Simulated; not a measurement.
# Molecular dynamics of Sr$_{3}$LiIrO$_{6}$

The input (input.yaml):

```yaml
accuracy: low
crystal:
  lattice:
    - [4.914105, 2.83716, 3.788926]
    - [-4.914105, 2.83716, 3.788926]
    - [0.0, -5.67432, 3.788926]
  atoms:
    - { symbol: Li, position: [0.25, 0.25, 0.25] }
    - { symbol: Li, position: [0.75, 0.75, 0.75] }
    - { symbol: Sr, position: [0.60828, 0.89172, 0.25] }
    - { symbol: Sr, position: [0.25, 0.60828, 0.89172] }
    - { symbol: Sr, position: [0.89172, 0.25, 0.60828] }
    - { symbol: Sr, position: [0.39172, 0.10828, 0.75] }
    - { symbol: Sr, position: [0.75, 0.39172, 0.10828] }
    - { symbol: Sr, position: [0.10828, 0.75, 0.39172] }
    - { symbol: Ir, position: [0.0, 0.0, 0.0] }
    - { symbol: Ir, position: [0.5, 0.5, 0.5] }
    - { symbol: O, position: [0.2792, 0.9517, 0.0832] }
    - { symbol: O, position: [0.0832, 0.2792, 0.9517] }
    - { symbol: O, position: [0.9517, 0.0832, 0.2792] }
    - { symbol: O, position: [0.4168, 0.5483, 0.2208] }
    - { symbol: O, position: [0.5483, 0.2208, 0.4168] }
    - { symbol: O, position: [0.2208, 0.4168, 0.5483] }
    - { symbol: O, position: [0.7208, 0.0483, 0.9168] }
    - { symbol: O, position: [0.9168, 0.7208, 0.0483] }
    - { symbol: O, position: [0.0483, 0.9168, 0.7208] }
    - { symbol: O, position: [0.5832, 0.4517, 0.7792] }
    - { symbol: O, position: [0.4517, 0.7792, 0.5832] }
    - { symbol: O, position: [0.7792, 0.5832, 0.4517] }
basis:
  ecutwfc: 420.0
kpoints:
  mp_grid: { grid: [1, 1, 1] }
hamiltonian:
  xc: pbe
scf:
  occupations: { method: fermi_dirac, width: 0.05 }
  lower_state_search: "off"
md:
  timestep: 1
  n_steps: 240
  ensemble: nvt_langevin
  temperature: 900.0
  initial_velocities: maxwell_boltzmann
  seed: 349064
  friction: 0.02
```

Command:

```bash
$ dft run input.yaml --threads 1 --pin off --max-ram 3072MiB --backend cpu --events-out ev --progress --plain --runs-dir out
```

It starts from an unrelaxed structure (largest force component 0.38 eV/Å).

Output, in part (step lines):

```
md step     0: t =     0.00 fs  T =   859.1 K  F+E_penalty+E_count = -52370.89331562 eV  E_kin = 2.443014 eV  (11 SCF iters)
md step     1: t =     1.00 fs  T =   922.7 K  F+E_penalty+E_count = -52370.87532275 eV  E_kin = 2.623911 eV  (16 SCF iters)
md step     2: t =     2.00 fs  T =   909.5 K  F+E_penalty+E_count = -52370.84096609 eV  E_kin = 2.586308 eV  (17 SCF iters)
md step     3: t =     3.00 fs  T =   870.2 K  F+E_penalty+E_count = -52370.79154381 eV  E_kin = 2.474668 eV  (16 SCF iters)
md step     4: t =     4.00 fs  T =   869.2 K  F+E_penalty+E_count = -52370.72699372 eV  E_kin = 2.471828 eV  (15 SCF iters)
md step     5: t =     5.00 fs  T =   827.0 K  F+E_penalty+E_count = -52370.64935748 eV  E_kin = 2.351791 eV  (12 SCF iters)
md step     6: t =     6.00 fs  T =   779.6 K  F+E_penalty+E_count = -52370.56549232 eV  E_kin = 2.216912 eV  (12 SCF iters)
md step     7: t =     7.00 fs  T =   733.4 K  F+E_penalty+E_count = -52370.48092618 eV  E_kin = 2.085721 eV  (10 SCF iters)
[... lines left out ...]
md step   240: t =   240.00 fs  T =   856.9 K  F+E_penalty+E_count = -52369.07368821 eV  E_kin = 2.436693 eV  (15 SCF iters)
```

The steps, from the saved trajectory:

| time (fs) | T (K) | potential energy less start (eV) |
| --- | --- | --- |
| 0.0 | 859 | 0.000 |
| 8.0 | 722 | 0.497 |
| 16.0 | 504 | 1.166 |
| 24.0 | 544 | 1.385 |
| 32.0 | 779 | 1.362 |
| 40.0 | 572 | 1.586 |
| 48.0 | 666 | 1.707 |
| 56.0 | 937 | 1.398 |
| 64.0 | 821 | 1.385 |
| 72.0 | 818 | 1.605 |
| 80.0 | 547 | 1.843 |
| 88.0 | 611 | 1.641 |
| 96.0 | 692 | 1.761 |
| 104.0 | 713 | 1.819 |
| 112.0 | 710 | 1.946 |
| 120.0 | 643 | 1.993 |
| 128.0 | 851 | 1.819 |
| 136.0 | 944 | 1.921 |
| 144.0 | 598 | 2.180 |
| 152.0 | 719 | 2.028 |
| 160.0 | 993 | 1.699 |
| 168.0 | 969 | 1.770 |
| 176.0 | 1124 | 1.745 |
| 184.0 | 870 | 1.662 |
| 192.0 | 908 | 1.473 |
| 200.0 | 961 | 1.575 |
| 208.0 | 675 | 2.039 |
| 216.0 | 768 | 2.277 |
| 224.0 | 797 | 1.801 |
| 232.0 | 705 | 1.749 |
| 240.0 | 857 | 1.820 |

The run went to its last step. A run of 0.24 ps of so small a system gives no equilibrium averages. Limits of this set-up: coarse k mesh, low accuracy level.

Mean squared displacements from the first frame to the last, about the centre of mass: Li 0.06 Å², Sr 0.03 Å², Ir 0.01 Å², O 0.07 Å².

Last frame:

```xyz
22
Lattice="4.9141 2.8372 3.7889 -4.9141 2.8372 3.7889 0.0000 -5.6743 3.7889" Properties=species:S:1:pos:R:3
Li -0.124 0.002 3.047
Li -0.409 0.183 8.510
Sr -1.648 2.907 6.614
Sr -1.722 -2.623 6.644
Sr 2.887 -0.045 6.735
Sr 1.347 -2.760 4.739
Sr 1.453 2.739 4.759
Sr -3.419 0.153 4.783
Ir -0.096 0.002 0.128
Ir -0.144 -0.034 5.723
O -3.303 3.048 4.824
O -0.875 -4.063 5.165
O 4.275 1.591 5.234
O -0.846 1.664 4.583
O 1.400 -0.080 4.511
O -0.964 -1.386 4.557
O 3.273 -2.938 6.455
O 0.587 4.076 6.537
O -4.238 -1.464 6.374
O 0.710 -1.468 6.896
O -1.786 -0.002 6.909
O 0.560 1.098 6.976
```

The run took 12 min on 1 thread of Arm Neoverse V2 (shared host), peak memory 0.45 GiB.
